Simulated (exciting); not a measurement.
# CoIr (P-6m2) in exciting: reference runs

How does CoIr come out in PBEsol? The cell is run as given.

Program: exciting sodium. These are calculated values, not measurements. Logs are shortened: lines on timing, memory, paths and dates and some standing lists are left out, and cuts for length are marked.

## 1. The structure

The structure is hexagonal, space group P-6m2 (No. 187). Conventional cell: a = 2.675 Å, b = 2.675 Å, c = 4.103 Å, α = 90.00°, β = 90.00°, γ = 120.00°. Ir (site symmetry -6m2) is surrounded by 6 Co at 2.57 Å and 6 Ir at 2.67 Å. Co (site symmetry -6m2) has 6 Ir at 2.57 Å and 6 Co at 2.67 Å as nearest neighbours.

The cell comes from a database or a generator and needn't be the stable form of this composition.

## 2. Single point, PBEsol, collinear spin, ferromagnetic start

input.xml reads:

```xml
<input>
  <title>CoIr</title>
  <structure speciespath="./" tshift="false">
    <crystal scale="1">
      <basevect>0.000000000000 5.054336777534 0.000000000000</basevect>
      <basevect>-4.377184048700 -2.527168388862 0.000000000000</basevect>
      <basevect>0.000000000000 0.000000000000 7.752641110526</basevect>
    </crystal>
    <species speciesfile="Ir.xml" rmt="2.3">
      <atom coord="0.666666666700 0.333333333300 0.500000000000" bfcmt="0 0 -8"/>
    </species>
    <species speciesfile="Co.xml" rmt="2">
      <atom coord="0.000000000000 0.000000000000 0.000000000000" bfcmt="0 0 -8"/>
    </species>
  </structure>
  <groundstate do="fromscratch" ngridk="11 11 7" rgkmax="9" gmaxvr="14" lmaxapw="10" lmaxmat="10" lmaxvr="8" xctype="GGA_PBE_SOL" stype="Fermi Dirac" swidth="0.00183747" nempty="28" ValenceRelativity="iora*" epsengy="1e-05" epspot="1e-05" maxscl="90" tforce="true" outputlevel="normal">
    <spin reducebf="0.5"/>
  </groundstate>
</input>
```

Potentials or basis: all-electron LAPW+lo, shipped species files, valence relativity iora*.

Started as:

```bash
> OMP_NUM_THREADS=1 exciting_smp
```

INFO.OUT:

```text
================================================================================
EXCITING SODIUM started
[... 10 lines left out ...]

 Lattice vectors (cartesian) :
      0.0000000000      5.0543367775      0.0000000000
     -4.3771840487     -2.5271683889      0.0000000000
      0.0000000000      0.0000000000      7.7526411105

 Reciprocal lattice vectors (cartesian) :
     -0.7177200270      1.2431275524      0.0000000000
     -1.4354400540      0.0000000000      0.0000000000
      0.0000000000     -0.0000000000      0.8104573935

 Unit cell volume                           :     171.5175892767
 Brillouin zone volume                      :       1.4462086045

 Species :    1 (Ir)
     parameters loaded from                 :    Ir.xml
     name                                   :    iridium
     nuclear charge                         :     -77.00000000
     electronic charge                      :      77.00000000
     atomic mass                            :  350390.15590000
     muffin-tin radius                      :       2.30000000
     # of radial points in muffin-tin       :     450

     atomic positions (lattice) :
       1 :   0.66666667  0.33333333  0.50000000

     magnetic fields (cartesian) :
       1 :   0.00000000  0.00000000 -8.00000000

 Species :    2 (Co)
     parameters loaded from                 :    Co.xml
     name                                   :    cobalt
     nuclear charge                         :     -27.00000000
     electronic charge                      :      27.00000000
     atomic mass                            :  107428.65170000
     muffin-tin radius                      :       2.00000000
     # of radial points in muffin-tin       :     350

     atomic positions (lattice) :
       1 :   0.00000000  0.00000000  0.00000000

     magnetic fields (cartesian) :
       1 :   0.00000000  0.00000000 -8.00000000

 Total number of atoms per unit cell        :       2

 Spin treatment                             :    spin-polarised
 Global magnetic field (cartesian) :        0.00000000   0.00000000   0.00000000
 collinear magnetisation in z-direction

[... 59 lines left out ...]
 Total energy                               :    -19217.38491631
 _______________________________________________________________
 Fermi energy                               :         0.49113545
 Kinetic energy                             :     21781.00171651
 Coulomb energy                             :    -40595.89920300
 Exchange energy                            :      -395.73368055
 Correlation energy                         :        -6.75374927
 No external B-field energy in total energy
[... 359 lines left out ...]
 RMS change in effective potential (target) :  0.274891E-02  ( 0.100000E-04)
 Absolute change in total energy   (target) :  0.417557E-01  ( 0.100000E-04)
 Charge distance                   (target) :  0.208404E-03  ( 0.100000E-04)
 Abs. change in max-nonIBS-force   (target) :   0.00000      ( 0.500000E-04)

++++++++++++++++++++++++++++++++++++++++++++++++++++++++++++++++++++++++++++++++
[... 8 further cycles ...]
+ SCF iteration number :   19                                                  +
++++++++++++++++++++++++++++++++++++++++++++++++++++++++++++++++++++++++++++++++
 Total energy                               :    -19245.35553726
 _______________________________________________________________
 Fermi energy                               :         0.48417279
 Kinetic energy                             :     21758.97188574
 Coulomb energy                             :    -40601.76427599
 Exchange energy                            :      -395.80882691
 Correlation energy                         :        -6.75432010
 No external B-field energy in total energy
[... 364 lines left out ...]
 RMS change in effective potential (target) :  0.716379E-07  ( 0.100000E-04)
 Absolute change in total energy   (target) :  0.526149E-05  ( 0.100000E-04)
 Charge distance                   (target) :  0.667786E-08  ( 0.100000E-04)
 Abs. change in max-nonIBS-force   (target) :   0.00000      ( 0.500000E-04)

++++++++++++++++++++++++++++++++++++++++++++++++++++++++++++++++++++++++++++++++
| Convergency criteria checked for the last 2 iterations                       +
| Convergence targets achieved. Performing final SCF iteration                 +
++++++++++++++++++++++++++++++++++++++++++++++++++++++++++++++++++++++++++++++++
 Total energy                               :    -19245.35661876
 _______________________________________________________________
 Fermi energy                               :         0.48417295
 Kinetic energy                             :     21758.97149206
 Coulomb energy                             :    -40601.76494457
 Exchange energy                            :      -395.80884556
 Correlation energy                         :        -6.75432070
 No external B-field energy in total energy
[... 14 lines left out ...]
 Moments :
     interstitial                           :        -0.03828202
     moment in muffin-tin spheres :
                  atom     1    Ir          :         0.22941319
                  atom     2    Co          :         1.51690694
     total moment in muffin-tins            :         1.74632013
     total moment                           :         1.70803811

++++++++++++++++++++++++++++++++++++++++++++++++++++++++++++++++++++++++++++++++
+ Self-consistent loop stopped                                                 +
++++++++++++++++++++++++++++++++++++++++++++++++++++++++++++++++++++++++++++++++
 STATE.OUT is written

--------------------------------------------------------------------------------
- Writing atomic positions and forces                                          -
--------------------------------------------------------------------------------

 Atomic positions (lattice) :
 atom     1  Ir  :     0.66666667    0.33333333    0.50000000
 atom     2  Co  :     0.00000000    0.00000000    0.00000000

 Total atomic forces including IBS (cartesian) :
 atom     1  Ir  :     0.00000000    0.00000000    0.00000000
 atom     2  Co  :    -0.00000000   -0.00000000    0.00000000

 Atomic force components including IBS (cartesian) :
 atom     1  Ir  :     0.00000000    0.00000000    0.00000000   HF force
                 :    -0.00000000   -0.00000000    0.00000000   core correction
                 :    -0.00000000    0.00000000    0.00000000   IBS correction
 atom     2  Co  :    -0.00000000   -0.00000000    0.00000000   HF force
                 :     0.00000000    0.00000000    0.00000000   core correction
                 :     0.00000000    0.00000000    0.00000000   IBS correction

********************************************************************************
* Groundstate module stopped                                                   *
********************************************************************************

================================================================================
| EXCITING SODIUM stopped                                                      =
================================================================================
```

It took 11 min on 1 thread of AMD EPYC 7R43 (Zen 3), shared host; peak memory 0.17 GiB.

What came out:

```
Free energy                                       : -523692.8579 eV
Band gap on the k mesh                            : none (metal or under the smearing width)
Net moment                                        : 1.71 μB per cell
Site moments                                      : Ir +0.23; Co +1.52 μB
All electrons inside the program's atomic spheres : Ir 74.73; Co 25.21 (radii Ir 2.3, Co 2.0 bohr)
```

Levels at points of the mesh, in eV from the Fermi level:
Spin up:
```
           k point  band 20  band 21  band 22  band 23  band 24  band 25  band 26  band 27
(0.00, 0.00, 0.00)    -2.35    -2.27    -2.27     0.04     0.04     0.11     7.84    14.96
```
Spin down:
| k point | band 18 | band 19 | band 20 | band 21 | band 22 | band 23 | band 24 | band 25 |
| --- | --- | --- | --- | --- | --- | --- | --- | --- |
| (0.00, 0.00, 0.00) | -1.39 | -1.35 | -1.35 | -0.87 | -0.87 | 0.17 | 0.75 | 0.75 |

Caveat: the log's total energy holds no entropy term; the free energy is that total less TS from the occupations. The run has no spin-orbit coupling, so splittings on Ir are missing.
